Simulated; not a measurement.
# TiO2 (Baddeleyite): field gradients as cell or settings change, part 2 of 4

More tests of how the quadrupolar parameters of TiO2 (Baddeleyite) respond to changes of cell, atoms or settings. The cell is a structure deposited in the COD. Its positions were relaxed in an earlier run. Planned: ions relaxed at fixed cell; functional r2SCAN at the relaxed positions; a check of accuracy; a check of total_charge.

DFT, PBE, plane-wave PAW, default files, scalar-relativistic, as far as a step names no other. The steps go on from the part before.

### 3 Functional r2SCAN at the relaxed positions

input.yaml reads:

```yaml
crystal:
  lattice:
    - [4.589, 0.0, 0.0]
    - [0.0, 4.849, 0.0]
    - [-0.7081993865, 0.0, 4.6827502206]
  atoms:
    - { symbol: Ti, position: [0.2789943989, 0.046551561, 0.2112229557] }
    - { symbol: Ti, position: [0.7210056011, 0.546551561, 0.2887770443] }
    - { symbol: Ti, position: [0.7210056011, 0.953448439, 0.7887770443] }
    - { symbol: Ti, position: [0.2789943989, 0.453448439, 0.7112229557] }
    - { symbol: O, position: [0.0855917885, 0.3732413166, 0.3028118073] }
    - { symbol: O, position: [0.9144082115, 0.8732413166, 0.1971881927] }
    - { symbol: O, position: [0.9144082115, 0.6267586834, 0.6971881927] }
    - { symbol: O, position: [0.0855917885, 0.1267586834, 0.8028118073] }
    - { symbol: O, position: [0.4338385079, 0.7639177056, 0.4895583134] }
    - { symbol: O, position: [0.5661614921, 0.2639177056, 0.0104416866] }
    - { symbol: O, position: [0.5661614921, 0.2360822944, 0.5104416866] }
    - { symbol: O, position: [0.4338385079, 0.7360822944, 0.9895583134] }
kpoints:
  mp_grid: { grid: [7, 6, 7] }
scf:
  occupations: { method: fermi_dirac, width: 0.02 }
hamiltonian:
  xc: r2scan
  pseudopotentials: { kind: paw }
output:
  forces: true
  stress: true
  populations: true
  efg:
    quadrupole_moments_barn: { Ti: 0.247, O: -0.02558 }
    contact_densities: true
```

The run is started by

```
dft run input.yaml --threads 4 --pin off --max-ram 8192MiB --backend cpu --events-out ev --progress --plain --runs-dir out
```

Log:

```text
Warning: RAYON_NUM_THREADS=4 ignored (pool sized by the plan → 4); use --threads N
Engine: dft, x86_64-unknown-linux-gnu
Pseudopotentials: kind: paw
Pseudopotential: Ti, paw, valence charge 12, recommended cutoff 500 eV (meta_gga), Ti.paw
Pseudopotential: O, paw, valence charge 6, recommended cutoff 500 eV (meta_gga), O.paw
Functional definition: r2SCAN
  parameter k0 = 0.174
  parameter k1 = 0.065
  parameter a1 = 4.9479
  exchange = r2scan_x(k0 = k0, k1 = k1, a1 = a1)
  correlation = r2scan_c
Crystal: 12 atoms, lattice volume = 104.201 Å³
Basis set: ecut = 500 eV, 2657 PW (Γ), exchange–correlation on 144×144×144 points (64 copies of the dense FFT grid, shifted against one another)
Bands: 60, of which v1, the nominal top of the filled ones, is band 48 counted from 1 (47 counted from 0)
Symmetry: 4 space group operations
Space group: P21/c (ITA 14), of the structure as read, at distance tolerance 4.7e-5 Å
k-points: 100 of 294
Non-local potential: Ti, projectors of the file, l = 0: 3, l = 1: 2, l = 2: 3, l = 3: 1
Non-local potential: O, projectors of the file, l = 0: 2, l = 1: 2, l = 2: 1
PAW form: soft (Blöchl's): semilocal exchange-correlation on the pseudo side does not see the compensation charge
PAW frozen core: Ti, regenerated for the run's functional (the file was generated under x = pbe(κ = 0.804, μ = 0.2195149727645171), c = pbe(β = 0.06672455060314922))
PAW frozen core: O, regenerated for the run's functional (the file was generated under x = pbe(κ = 0.804, μ = 0.2195149727645171), c = pbe(β = 0.06672455060314922))
PAW one-centre angular grid: Ti, 590 points (default); XC on 160 Gauss nodes
PAW one-centre angular grid: O, 302 points (default); XC on 160 Gauss nodes
Initial density: superposition of atomic densities (neutral atoms: chi_scale 0, normalization atom), corrected by the library's trained network
Initial wavefunctions: pseudopotential atomic-orbital guess
Functional: x = r2scan, c = r2scan; τ floored in thin density (d = 2e-4 eV/Å³)
SCF iter   1: F=—  HF=-14583.773582 eV  |F-HF|=—  |Δ(HF+E_count)|=         —  Δρ=2.76e-2  dr2=8.80e-1  dr2_τ=9.09e-1  ethr=1.77e-3  ⟨swp⟩=6.0  Hψ=22765  notcnv=0  defer=1
preconditioner: auto → Resta (q_TF=auto, 2.691 Å⁻¹)  ε∞=4.3  [insulator: Δε(μ)=3.166 eV  Ē_g=18.691 eV  σ=0.020 eV  W_gap=1.00  n_scr=30 (ndim 8)  ℏωp=34.1 eV  f_vac=0.000  D(μ)=0.00/eV (n_scr^D=0)  ε∞_Penn≈4.3]
SCF iter   2: F=—  HF=-14584.034376 eV  |F-HF|=—  |Δ(HF+E_count)|=   2.61e-1  Δρ=1.35e-2  dr2=9.64e-2  dr2_τ=5.01e-2  ethr=9.16e-4  ⟨swp⟩=3.8  Hψ=12318  notcnv=0  defer=620
SCF iter   3: F=—  HF=-14584.023569 eV  |F-HF|=—  |Δ(HF+E_count)|=   1.08e-2  Δρ=4.84e-3  dr2=1.14e-2  dr2_τ=1.34e-3  ethr=1.00e-4  ⟨swp⟩=2.0  Hψ=8844  notcnv=0  defer=620
SCF iter   4: F=—  HF=-14584.025588 eV  |F-HF|=—  |Δ(HF+E_count)|=   2.02e-3  Δρ=1.38e-3  dr2=1.23e-3  dr2_τ=2.42e-4  ethr=1.19e-5  ⟨swp⟩=2.0  Hψ=8360  notcnv=0  defer=620
SCF iter   5: F=—  HF=-14584.025551 eV  |F-HF|=—  |Δ(HF+E_count)|=   3.68e-5  Δρ=1.95e-4  dr2=2.54e-5  dr2_τ=3.40e-6  ethr=1.29e-6  ⟨swp⟩=2.0  Hψ=7893  notcnv=0  defer=620
SCF iter   6: F=—  HF=-14584.025562 eV  |F-HF|=—  |Δ(HF+E_count)|=   1.06e-5  Δρ=1.19e-4  dr2=1.44e-5  dr2_τ=1.95e-6  ethr=2.64e-8  ⟨swp⟩=2.0  Hψ=9380  notcnv=0  defer=620
SCF iter   7: F=—  HF=-14584.025560 eV  |F-HF|=—  |Δ(HF+E_count)|=   2.20e-6  Δρ=2.46e-5  dr2=6.47e-7  dr2_τ=4.79e-8  ethr=1.50e-8  ⟨swp⟩=2.0  Hψ=8062  notcnv=0  defer=620
SCF iter   8: F=—  HF=-14584.025560 eV  |F-HF|=—  |Δ(HF+E_count)|=   5.12e-8  Δρ=1.13e-5  dr2=1.37e-7  dr2_τ=9.22e-9  ethr=1.04e-10  ⟨swp⟩=11.0  Hψ=27195  notcnv=0
SCF iter   9: F=-14584.025560 eV  HF=-14584.025560 eV  |F-HF|=3.00e-9  |Δ(HF+E_count)|=   1.43e-8  Δρ=1.99e-6  dr2=4.17e-9  dr2_τ=8.81e-11  ethr=1.04e-10  ⟨swp⟩=4.0  Hψ=17516  notcnv=0
SCF 1 converged in 9 iterations: F = -14584.025560 eV  dr2 = 4.17e-9
SCF converged after 9 iterations
Free energy (F): -14584.025560 eV
Harris-Foulkes:  -14584.025560 eV  (|F-HF|=3.00e-9)
Internal energy: -14584.025560 eV  (E = F + TS)
E sigma→0 (E₀):  -14584.025560 eV
Fermi energy:    13.127453 eV
--- Per-component energies (eV) ---
  E_band       = -589.568573
  E_kinetic    = 2533.366118
  E_local      = -5134.120621  (includes V_loc(G=0)·N_el)
  E_nonlocal   = 387.925026
  E_hartree    = 1966.460376
  E_xc         = -974.162973
  E_vxc        = -1396.936756  (∫ρ·V_xc dr)
  E_paw        = -5499.762457  (= ΣΔE_a)
  E_vpaw       = -1003.046532  (= ΣTr[D̂ρ^β])
  E_aug_tail   = 0.008368  (compensation charges beyond the density's cutoff)
  E_vtau       = 90.315416  (kinetic-family band-sum trace: ∫τ·v_τ [+ j·A + Jᵃ·Aᵃ] dr)
  E_ewald      = -7862.470041
  E_core_change = -1.269356  (= ΣΔE_core)
  E_smearing   = -0.000000  (= −TS)
  E_closure    = 0.000000  (closes the sum)
  Σ components = -14584.025560   (vs F -14584.025560, Δ=0.00e0)
--- Forces (eV/Å), atoms counted from 1 ---
  atom   1  Ti    -0.04907911    -0.02972445    -0.03750441
  atom   2  Ti     0.04907911    -0.02972445     0.03750441
  atom   3  Ti     0.04907911     0.02972445     0.03750441
  atom   4  Ti    -0.04907911     0.02972445    -0.03750441
  atom   5  O      0.00900221    -0.03422405     0.06670269
  atom   6  O     -0.00900221    -0.03422405    -0.06670269
  atom   7  O     -0.00900221     0.03422405    -0.06670269
  atom   8  O      0.00900221     0.03422405     0.06670269
  atom   9  O      0.09951183    -0.00443423    -0.00023457
  atom  10  O     -0.09951183    -0.00443423     0.00023457
  atom  11  O     -0.09951183     0.00443423     0.00023457
  atom  12  O      0.09951183     0.00443423    -0.00023457
  max |Σ_I F_I| component: 1.39e-17 eV/Å
--- Stress (GPa, compression-positive) ---
       22.348128      -0.000000       0.728061
       -0.000000      22.361967      -0.000000
        0.728057      -0.000000      22.537480
  P = ⅓ Tr σ = 22.4159 GPa (224.159 kbar)
--- PAW observables at the nuclei: V_zz in 10²¹ V/m², potentials from the cell's mean, atoms counted from 1 ---
  atom   1  Ti V_zz =    +4.200316   η = 0.8217   by run symmetry: allowed   C_q = +25.0861 MHz
            electrostatic potential = -2529.637356 V   contact ρ = 56729.295297 e/Å³
  atom   2  Ti V_zz =    +4.200316   η = 0.8217   by run symmetry: allowed   C_q = +25.0861 MHz
            electrostatic potential = -2529.637356 V   contact ρ = 56729.295297 e/Å³
  atom   3  Ti V_zz =    +4.200316   η = 0.8217   by run symmetry: allowed   C_q = +25.0861 MHz
            electrostatic potential = -2529.637356 V   contact ρ = 56729.295297 e/Å³
  atom   4  Ti V_zz =    +4.200316   η = 0.8217   by run symmetry: allowed   C_q = +25.0861 MHz
            electrostatic potential = -2529.637356 V   contact ρ = 56729.295297 e/Å³
  atom   5  O  V_zz =    -3.132600   η = 0.7202   by run symmetry: allowed   C_q = +1.9376 MHz
            electrostatic potential = -628.260485 V   contact ρ = 2152.439942 e/Å³
  atom   6  O  V_zz =    -3.132600   η = 0.7202   by run symmetry: allowed   C_q = +1.9376 MHz
            electrostatic potential = -628.260485 V   contact ρ = 2152.439942 e/Å³
  atom   7  O  V_zz =    -3.132600   η = 0.7202   by run symmetry: allowed   C_q = +1.9376 MHz
            electrostatic potential = -628.260485 V   contact ρ = 2152.439942 e/Å³
  atom   8  O  V_zz =    -3.132600   η = 0.7202   by run symmetry: allowed   C_q = +1.9376 MHz
            electrostatic potential = -628.260485 V   contact ρ = 2152.439942 e/Å³
  atom   9  O  V_zz =    -1.767756   η = 0.5993   by run symmetry: allowed   C_q = +1.0934 MHz
            electrostatic potential = -627.911002 V   contact ρ = 2152.011251 e/Å³
  atom  10  O  V_zz =    -1.767756   η = 0.5993   by run symmetry: allowed   C_q = +1.0934 MHz
            electrostatic potential = -627.911002 V   contact ρ = 2152.011251 e/Å³
  atom  11  O  V_zz =    -1.767756   η = 0.5993   by run symmetry: allowed   C_q = +1.0934 MHz
            electrostatic potential = -627.911002 V   contact ρ = 2152.011251 e/Å³
  atom  12  O  V_zz =    -1.767756   η = 0.5993   by run symmetry: allowed   C_q = +1.0934 MHz
            electrostatic potential = -627.911002 V   contact ρ = 2152.011251 e/Å³
--- Band table (eV; the first three rows and the last of 100) ---
  k-point 0: bands = ["-46.8829", "-46.8288", "-46.8198", "-46.8169", "-22.3886", "-22.3364", "-22.3255", "-22.1393", "-22.1238", "-22.0703", "-22.0351", "-21.9990", "-21.9856", "-21.9763", "-21.9235", "-21.8719", "-8.4083", "-6.6447", "-6.3119", "-6.0770", "-5.8143", "-5.8027", "-5.7651", "-5.7110", "5.4231", "5.6333", "6.1517", "6.2512", "6.4447", "6.6567", "7.4291", "7.7374", "7.8375", "8.1691", "8.1728", "8.8624", "9.0332", "9.4556", "9.5505", "9.6488", "9.7157", "10.2380", "10.6098", "10.6751", "10.8944", "11.4789", "11.5914", "11.7484", "14.6872", "14.9689", "15.2077", "15.4038", "15.5498", "16.2188", "16.3017", "16.3319", "16.3543", "17.0869", "17.1709", "17.2462"]
  k-point 1: bands = ["-46.8798", "-46.8299", "-46.8200", "-46.8186", "-22.3771", "-22.3279", "-22.3073", "-22.1661", "-22.1014", "-22.0914", "-22.0308", "-22.0129", "-21.9746", "-21.9712", "-21.9264", "-21.8929", "-8.3170", "-6.6141", "-6.4443", "-6.0919", "-5.8240", "-5.7929", "-5.7859", "-5.6910", "5.5200", "5.6251", "6.3421", "6.3947", "6.4355", "6.7143", "7.3736", "7.7374", "7.8632", "7.9074", "8.4326", "8.7124", "9.0868", "9.2697", "9.5735", "9.6688", "9.8927", "10.2980", "10.4090", "10.4763", "10.6802", "11.4871", "11.5587", "11.6873", "14.7871", "14.9580", "15.1934", "15.3587", "15.6294", "16.2151", "16.2884", "16.3335", "16.4295", "16.9205", "17.1418", "17.2260"]
  k-point 2: bands = ["-46.8714", "-46.8352", "-46.8211", "-46.8205", "-22.3433", "-22.3055", "-22.2616", "-22.1915", "-22.1546", "-22.0655", "-22.0358", "-22.0189", "-21.9699", "-21.9658", "-21.9445", "-21.9340", "-8.0573", "-6.7787", "-6.5277", "-6.1519", "-5.8417", "-5.8308", "-5.7552", "-5.6752", "5.6392", "5.7567", "6.4069", "6.6121", "6.8754", "7.0334", "7.2113", "7.6867", "7.7210", "7.9993", "8.5983", "8.6007", "8.6975", "9.3376", "9.5086", "9.5200", "9.9391", "10.0485", "10.2329", "10.2594", "10.3854", "11.4536", "11.5033", "11.5848", "14.8854", "15.0489", "15.1474", "15.2280", "15.8319", "16.1736", "16.3118", "16.3223", "16.5310", "16.7061", "17.1894", "17.2299"]
  k-point 99: bands = ["-46.8497", "-46.8497", "-46.8242", "-46.8242", "-22.3322", "-22.3322", "-22.2554", "-22.2554", "-22.1093", "-22.1093", "-22.0206", "-22.0206", "-21.9641", "-21.9641", "-21.9249", "-21.9249", "-7.2134", "-7.2134", "-6.2955", "-6.2955", "-6.1224", "-6.1224", "-5.6981", "-5.6981", "6.0584", "6.0584", "6.4444", "6.4444", "6.9838", "6.9838", "7.2407", "7.2407", "8.1357", "8.1357", "8.4207", "8.4207", "8.9991", "8.9991", "9.5893", "9.5893", "10.1535", "10.1535", "10.3458", "10.3458", "10.6411", "10.6411", "10.9327", "10.9327", "15.1781", "15.1781", "15.3741", "15.3741", "15.8952", "15.8952", "16.0987", "16.0987", "16.3386", "16.3386", "17.2191", "17.2191"]
--- Löwdin populations: 12 sites ---
  site symbol       q [e]
     0     Ti     10.6225
     1     Ti     10.6225
     2     Ti     10.6225
     3     Ti     10.6225
     4      O      6.6320
     5      O      6.6320
     6      O      6.6320
     7      O      6.6320
     8      O      6.6648
     9      O      6.6648
    10      O      6.6648
    11      O      6.6648
  spilling = 0.003360 (of n_electrons = 96.000000)
```

It took 8.5 s on 4 threads of AMD EPYC 9R45 (Zen 5), shared host; peak memory 1.1 GiB.

The run ends with gap on the mesh 2.78 eV, largest force 0.100 eV/Å, pressure 22.4 GPa.

Against step 2 (V_zz in 10²¹ V/m²):

| site | atoms | V_zz, PBE relaxed | V_zz, r2SCAN | η, PBE relaxed | η, r2SCAN |
| --- | --- | --- | --- | --- | --- |
| Ti | 1, 2, 3, … | 4.24 | 4.20 | 0.83 | 0.82 |
| O5 | 5, 6, 7, … | -2.82 | -3.13 | 0.78 | 0.72 |
| O9 | 9, 10, 11, … | -1.66 | -1.77 | 0.62 | 0.60 |

The sizes of the gradients above 0.15 moved by 7 % in the median, 11 % at the site that moves most (small gradients counted from 0.15; O5, -2.82 to -3.13). The cutoff follows the datasets, from 420 to 500 eV.

(Part 2 of 4 ends here.)
